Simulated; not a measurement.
# GaNHCl (singlet): trial inputs and their diagnosis

2 inputs are run for GaNHCl (singlet) as typed; the log has to tell whether the result can be used and what must change.

The runs use an electronic-structure code, Gaussian basis; the settings change from run to run.

24 further runs of the same task are left out: 6 for a known fault of the program, 4 that didn't finish, 14 set aside as unsound or not needed. Runs told in other sessions of the task aren't counted.

**1. The geometry**

The geometry is a PBE0/def2-TZVP stationary point (not a proven minimum) of the parent state, kept for this charge and spin. No spin-orbit coupling is included. The filled d shell of Ga may be among the frozen orbitals whatever the setting's name suggests.

4 atoms, charge 0, spin multiplicity 1.

Atoms are counted from 1 here; the program's logs count them from 0.

Bond lengths: Cl1–Ga3 2.172 Å, N2–Ga3 1.943 Å, N2–H4 1.029 Å. Angles: Ga3–N2–H4 109.6°, Cl1–Ga3–N2 113.6°.

**2. Try 1**

in.yaml

```yaml
crystal:
  periodic: [false, false, false]
  atoms:
    - {symbol: Cl, position_ang: [0.000000, 0.334515, 1.618034]}
    - {symbol: N, position_ang: [0.000000, 1.033293, -1.756376]}
    - {symbol: Ga, position_ang: [0.000000, -0.386699, -0.430861]}
    - {symbol: H, position_ang: [0.000000, 0.624237, -2.700788]}
basis:
  gaussian: {orbitals: STO-3G, point_charges: [{charge: -0.50, position_ang: [4.939, 0.724, -0.477]}]}
correlation: {method: fic_nevpt4_sd, electrons: all, active_space: {window: {electrons: 8, orbitals: 7}}}
scf: {lower_state_search: full}
```

On the command line:

```console
dft run in.yaml --threads 1 --pin off --events-out ev --progress --plain --max-ram 2393MiB
```

Standard output:

```text
Functional definition: HF
  name "HF"
  cite "Fock, Z. Phys. 61, 126 (1930) doi:10.1007/BF01340294"
  parent pbe
  exchange = exact_x
  correlation = 0
354 factors; integrals over basis functions are off by at most 4.3e-5 eV
mean field evaluation 1: about -65562.0382 eV, gradient 5.1e1 eV
mean field evaluation 2: about -65562.0757 eV, gradient 5.1e1 eV
mean field evaluation 4: about -65571.0709 eV, gradient 7.1e0 eV
mean field evaluation 8: about -65571.4368 eV, gradient 5.7e-1 eV
mean field evaluation 16: about -65571.4605 eV, gradient 5.5e-5 eV
mean field evaluation 32: about -65571.3883 eV, gradient 1.6e0 eV
mean field -65571.46050009 eV, -2409.7067274462 hartree, gradient 2.7e-6 eV, S^2 0.000000; 6 other end points of the search recorded, 0 dependent functions left out; unrestricted orbitals would lower it
reference -65571.46050009 eV, -2409.7067274462 hartree; 28, 28 occupied and 5, 5 virtual orbitals, 354 factors
state -65574.54536260 eV, -2409.8200940524 hartree
state -65574.54536260 eV, -2409.8200940524 hartree; corrected -65577.54466108 eV, -2409.9303162383 hartree
WARN: part of the search for orbitals was left unfinished (see `second_try_failure`), so a lower minimum may have been missed
WARN: the results are in doubt because the search for orbitals is unfinished: gradient 8.8e-1 eV, tolerance 4.2e-6 eV
WARN: the results are in doubt because the orbitals' stability test didn't confirm a minimum
Total energy: -65577.54466108 eV, -2409.9303162383 hartree
In doubt: the search for orbitals is unfinished: gradient 8.8e-1 eV, tolerance 4.2e-6 eV
In doubt: the orbitals' stability test didn't confirm a minimum
```

Run time: 8 s. Hardware: 1 thread of Arm Neoverse V2, shared host.

What is wrong: The run did not converge.

**3. Try 2**

in.yaml

```yaml
crystal:
  periodic: [false, false, false]
  atoms:
    - {symbol: Cl, position_ang: [0.000000, 0.334515, 1.618034]}
    - {symbol: N, position_ang: [0.000000, 1.033293, -1.756376]}
    - {symbol: Ga, position_ang: [0.000000, -0.386699, -0.430861]}
    - {symbol: H, position_ang: [0.000000, 0.624237, -2.700788]}
basis:
  gaussian: {orbitals: cc-pVDZ, point_charges: [{charge: -1.00, position_ang: [3.059, 0.791, 0.706]}]}
correlation: {method: fic_mrcisd_q, electrons: outside_noble_gas, active_space: {window: {electrons: 2, orbitals: 2}}}
magnetization: {spin_polarized: true, initial_magnetization: 0}
```

Launched as before.

Standard output:

```text
Error: invalid value for `correlation.active_space`: it starts from restricted Hartree–Fock orbitals; set hamiltonian.xc: hf without magnetization.spin_polarized
```

It took 0.03 s on 1 thread of Arm Neoverse V2, shared host.

Diagnosis: The run was refused. An active space is asked on unrestricted orbitals. Fix: drop spin_polarized: true.

**4. Summary**

```
try                   level          ended                                              cause    time
  1  NEVPT4(SD)(8,7)/STO-3G  not converged                                        see the log     8 s
  2   MRCISD+Q(2,2)/cc-pVDZ        refused  an active space is asked on unrestricted orbitals  0.03 s
```

1 not converged, 1 refused.
